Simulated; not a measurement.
**SrHg: stress in a strained cell**

Aim: deform SrHg (zz strain of +1 %) and compute stress, forces and field gradients with LAPW, PAW and all-electron datasets made for the crystal.

Method: DFT PBEsol, scalar-relativistic.

## 1. The system as given

Symmetry: Pm-3m, No. 221, cubic system. Conventional cell: a = 3.955 Å, b = 3.955 Å, c = 3.955 Å, α = 90.00°, β = 90.00°, γ = 90.00°. Sr (site symmetry m-3m) has 8 Hg at 3.43 Å as nearest neighbours. Around Hg (site symmetry m-3m) lie 8 Sr at 3.43 Å.

As a file:

```cif
data_structure
_symmetry_space_group_name_H-M 'Pm-3m'
_symmetry_Int_Tables_number 221
_cell_length_a 3.9550
_cell_length_b 3.9550
_cell_length_c 3.9550
_cell_angle_alpha 90.000
_cell_angle_beta 90.000
_cell_angle_gamma 90.000
_cell_volume 61.86
loop_
_atom_site_label
_atom_site_type_symbol
_atom_site_symmetry_multiplicity
_atom_site_Wyckoff_symbol
_atom_site_fract_x
_atom_site_fract_y
_atom_site_fract_z
_atom_site_occupancy
Sr1 Sr 1 b 0.50000 0.50000 0.50000 1
Hg1 Hg 1 a 0.00000 0.00000 0.00000 1
```

The file gives the conventional cell by its symmetry; the runs use the cell typed in the input.

Atoms are numbered in the order of the input: Sr1, Hg2.

## 2. After the deformation

Space group Pm-3m before, P4/mmm after.

## 3. LAPW, all electrons

input.yaml reads:

```yaml
crystal:
  lattice:
    - [3.955, 0.0, 0.0]
    - [0.0, 3.955, 0.0]
    - [0.0, 0.0, 3.99455]
  atoms:
    - { symbol: Sr, position: [0.5, 0.5, 0.5] }
    - { symbol: Hg, position: [0.0, 0.0, 0.0] }
kpoints:
  mp_grid: { grid: [8, 8, 8] }
  band_path:
    path:
      - [0.0, 0.0, 0.0]
      - [0.0, 0.5, 0.0]
      - [0.5, 0.5, 0.0]
      - [0.0, 0.0, 0.0]
      - [0.0, 0.0, 0.5]
      - [0.0, 0.5, 0.5]
      - [0.5, 0.5, 0.5]
      - [0.0, 0.0, 0.5]
      - [0.0, 0.5, 0.0]
    npoints: 5
scf:
  occupations: { method: fermi_dirac, width: 0.08 }
hamiltonian:
  xc: pbesol
  pseudopotentials: { kind: all_electron, lapw: { basis_error: 0.001 } }
output:
  forces: true
  stress: true
  eigenvalues: true
```

On the command line:

```bash
dft run input.yaml --threads 1 --pin off --max-ram 3072MiB --backend cpu --events-out ev --progress --plain --runs-dir out
```

Standard output, cut to the lines that bear on the results:

```text
LAPW: plane waves up to 6.119 Å⁻¹, error target 1.0e-3 eV per atom; small_component_spin mean_spin; Sr in spheres of 1.616 Å, 26 of its electrons in bands, Dirac shells []; Hg in spheres of 1.821 Å, 34 of its electrons in bands, Dirac shells []
[...]
Pseudopotentials: kind: all_electron
Pseudopotential: Sr, LAPW, valence charge 26, Koelling and Harmon's equation, gaussian nucleus
Pseudopotential: Hg, LAPW, valence charge 34, Koelling and Harmon's equation, gaussian nucleus
Functional definition: PBEsol
[...]
Crystal: 2 atoms, lattice volume = 62.483 Å³
Basis set: ecut = 142.65507440627502 eV, 251 PW (Γ), exchange–correlation at level 2
Bands: 36, of which v1, the nominal top of the filled ones, is band 30 counted from 1 (29 counted from 0)
Symmetry: 16 space group operations
Space group: P4/mmm (ITA 123), of the structure as read, at distance tolerance 4.0e-5 Å
k-points: 75 of 512
[...]
SCF iter   1: F=—  HF=-620152.942630 eV  |F-HF|=—  |Δ(HF+E_count)|=         —  Δρ=6.89e-3  dr2=3.40e-2  ethr=5.67e-5  ⟨swp⟩=3.1  Hψ=17009  notcnv=0
[...]
SCF iter  10: F=-620152.692204 eV  HF=-620152.692204 eV  |F-HF|=6.52e-9  |Δ(HF+E_count)|=   2.31e-7  Δρ=4.10e-6  dr2=1.20e-8  ethr=3.91e-10  ⟨swp⟩=2.2  Hψ=8375  notcnv=0
[...]
NSCF: frozen V_eff on 41 k-points
SCF converged after 10 iterations
Free energy (F): -620152.692204 eV
[...]
E sigma→0 (E₀):  -620152.675002 eV
Entropy (-TS):   -0.034404 eV (-17.202 meV/atom)
Fermi energy:    12.220520 eV
[...]
--- Forces (eV/Å), atoms counted from 1 ---
  atom   1  Sr     0.00000000     0.00000000     0.00000000
  atom   2  Hg    -0.00000000    -0.00000000     0.00000000
[...]
--- Stress (GPa, compression-positive) ---
       -1.190321       0.000000       0.000000
        0.000000      -1.190321       0.000000
        0.000000       0.000000      -1.249443
  P = ⅓ Tr σ = -1.2100 GPa (-12.100 kbar)
--- Band table (eV; the first three rows and the last of 75) ---
[...]
```

Wall time 27 s (1 thread of Arm Neoverse V2, shared host); peak memory 0.4 GiB.

This run gives: pressure -1.21 GPa; no gap.

## 4. Frozen-core PAW

input.yaml reads:

```yaml
crystal:
  lattice:
    - [3.955, 0.0, 0.0]
    - [0.0, 3.955, 0.0]
    - [0.0, 0.0, 3.99455]
  atoms:
    - { symbol: Sr, position: [0.5, 0.5, 0.5] }
    - { symbol: Hg, position: [0.0, 0.0, 0.0] }
kpoints:
  mp_grid: { grid: [8, 8, 8] }
scf:
  occupations: { method: fermi_dirac, width: 0.08 }
hamiltonian:
  xc: pbesol
  pseudopotentials: { kind: paw }
output:
  forces: true
  stress: true
  eigenvalues: true
  efg: { contact_densities: true }
```

On the command line:

```bash
dft run input.yaml --threads 1 --pin off --max-ram 3072MiB --backend cpu --events-out ev --progress --plain --runs-dir out
```

Standard output, cut to the lines that bear on the results:

```text
Sr, Hg: output.efg is read without spin–orbit coupling, which moves field gradients at and beside such atoms by some per cent and up to a factor of two; PAW files take it under magnetization.noncollinear and magnetization.spin_orbit
[...]
Pseudopotentials: kind: paw
Pseudopotential: Sr, paw, valence charge 10, recommended cutoff 420 eV (normal)
Pseudopotential: Hg, paw, valence charge 20, recommended cutoff 420 eV (normal)
[... 1 set-up line as earlier in the session ...]
[...]
Crystal: 2 atoms, lattice volume = 62.483 Å³
Basis set: ecut = 420 eV, 1221 PW (Γ), exchange–correlation on 54×54×54 points (8 copies of the dense FFT grid, shifted against one another)
Bands: 19, of which v1, the nominal top of the filled ones, is band 15 counted from 1 (14 counted from 0)
[... 2 set-up lines as earlier in the session ...]
k-points: 75 of 512
[...]
  atom   1  Sr    -0.00000000     0.00000000     0.00000000
  atom   2  Hg     0.00000000     0.00000000     0.00000000
[...]
--- Stress (GPa, compression-positive) ---
       -1.188839       0.000000       0.000000
        0.000000      -1.188839       0.000000
        0.000000       0.000000      -1.247903
  P = ⅓ Tr σ = -1.2085 GPa (-12.085 kbar)
--- PAW observables at the nuclei: V_zz in 10²¹ V/m², potentials from the cell's mean, atoms counted from 1 ---
  atom   1  Sr V_zz =    -0.281723   η = 0.0000   by run symmetry: allowed
            electrostatic potential = -5510.789655 V   contact ρ = 400394.592067 e/Å³
  atom   2  Hg V_zz =    -0.644243   η = 0.0000   by run symmetry: allowed
            electrostatic potential = -16789.684312 V   contact ρ = 14111938.068630 e/Å³
--- Band table (eV; the first three rows and the last of 75) ---
  k-point 0: bands = ["-105.0255", "-53.3869", "-53.3868", "-53.3868", "-25.4390", "-7.3934", "-7.3861", "-7.3861", "2.9517", "2.9575", "3.2796", "3.2796", "3.2882", "3.4668", "11.8509", "11.8522", "14.2118", "14.3829", "14.3829"]
[...]
```

Wall time 6.8 s (1 thread of Arm Neoverse V2, shared host); peak memory 0.41 GiB.

Result: pressure -1.21 GPa; no gap; Vzz Sr1 -0.28 (η = 0.00), Hg2 -0.64 (η = 0.00) (10²¹ V/m²).

## 5. Datasets made for this crystal

input.yaml: that of step 4 with these lines changed.

```diff
@@ -14,3 +14,3 @@
   xc: pbesol
-  pseudopotentials: { kind: paw }
+  pseudopotentials: { kind: all_electron, datasets: crystal }
 output:
```

On the command line:

```bash
dft run input.yaml --threads 1 --pin off --max-ram 3072MiB --backend cpu --events-out ev --progress --plain --runs-dir out
```

Standard output, cut to the lines that bear on the results:

```text
[...]
band count auto-derived: 18 (N_el = 22.0; filled up to band 11; 15 by the electrons, moments and atoms)
Sr, Hg: output.efg is read without spin–orbit coupling, which moves field gradients at and beside such atoms by some per cent and up to a factor of two; PAW files take it under magnetization.noncollinear and magnetization.spin_orbit
[...]
[... 1 set-up line as earlier in the session ...]
Pseudopotential: Sr, paw, valence charge 10, recommended cutoff 260 eV (normal), Koelling and Harmon's equation, gaussian nucleus
Pseudopotential: Hg, paw, valence charge 12, recommended cutoff 260 eV (normal), Koelling and Harmon's equation, gaussian nucleus
[... 1 set-up line as earlier in the session ...]
[...]
Crystal: 2 atoms, lattice volume = 62.483 Å³
Basis set: ecut = 260 eV, 619 PW (Γ), exchange–correlation on 48×48×48 points (8 copies of the dense FFT grid, shifted against one another)
[...]
--- Forces (eV/Å), atoms counted from 1 ---
  atom   1  Sr     0.00000000    -0.00000000     0.00000000
  atom   2  Hg    -0.00000000    -0.00000000     0.00000000
[...]
--- Stress (GPa, compression-positive) ---
       -1.190816       0.000000       0.000000
        0.000000      -1.190816       0.000000
        0.000000       0.000000      -1.249816
  P = ⅓ Tr σ = -1.2105 GPa (-12.105 kbar)
--- PAW observables at the nuclei: V_zz in 10²¹ V/m², potentials from the cell's mean, atoms counted from 1 ---
  atom   1  Sr V_zz =    -0.278887   η = 0.0000   by run symmetry: allowed
            electrostatic potential = -5508.900957 V   contact ρ = 400460.891678 e/Å³
  atom   2  Hg V_zz =    -0.646875   η = 0.0000   by run symmetry: allowed
            electrostatic potential = -16786.638160 V   contact ρ = 14102963.857442 e/Å³
--- Band table (eV; the first three rows and the last of 75) ---
  k-point 0: bands = ["-23.4653", "-5.4200", "-5.4127", "-5.4127", "4.9252", "4.9311", "5.2535", "5.2535", "5.2622", "5.4403", "13.8243", "13.8256", "16.1842", "16.3553", "16.3553", "17.6383"]
[...]
```

Wall time 12 s (1 thread of Arm Neoverse V2, shared host); peak memory 0.52 GiB.

In short: pressure -1.21 GPa; no gap; Vzz Sr1 -0.28 (η = 0.00), Hg2 -0.65 (η = 0.00) (10²¹ V/m²).

## 6. Stress and forces compared

Stress (GPa, compression positive):

```
          method     xx     yy     zz    yz    xz    xy
            LAPW  -1.19  -1.19  -1.25  0.00  0.00  0.00
             PAW  -1.19  -1.19  -1.25  0.00  0.00  0.00
crystal datasets  -1.19  -1.19  -1.25  0.00  0.00  0.00
```

```
          method  pressure (GPa)  Vzz Sr1 (10²¹ V/m²)  Vzz Hg2 (10²¹ V/m²)  SCF cycles, all passes
            LAPW           -1.21                    –                    –                      10
             PAW           -1.21                -0.28                -0.64                       7
crystal datasets           -1.21                -0.28                -0.65                       8
```

## 7. Summary of results

| quantity | value |
| --- | --- |
| pressure | LAPW -1.21, PAW -1.21, crystal datasets -1.21 GPa |
| largest shear or deviatoric stress (LAPW) | 0.04 GPa |

**Reading.** The largest part of the stress beyond the pressure is 0.04 GPa in size, in the zz component; the atoms are carried along and not relaxed. No run of the undeformed cell stands beside it, so the pressure holds what the given cell had before the change. PAW: stress within 0.01 GPa of LAPW. Crystal datasets: stress within 0.01 GPa of LAPW. Spin-orbit coupling is left out, though the cell holds Hg; in elements this heavy it can shift bands and gaps by tenths of an eV.
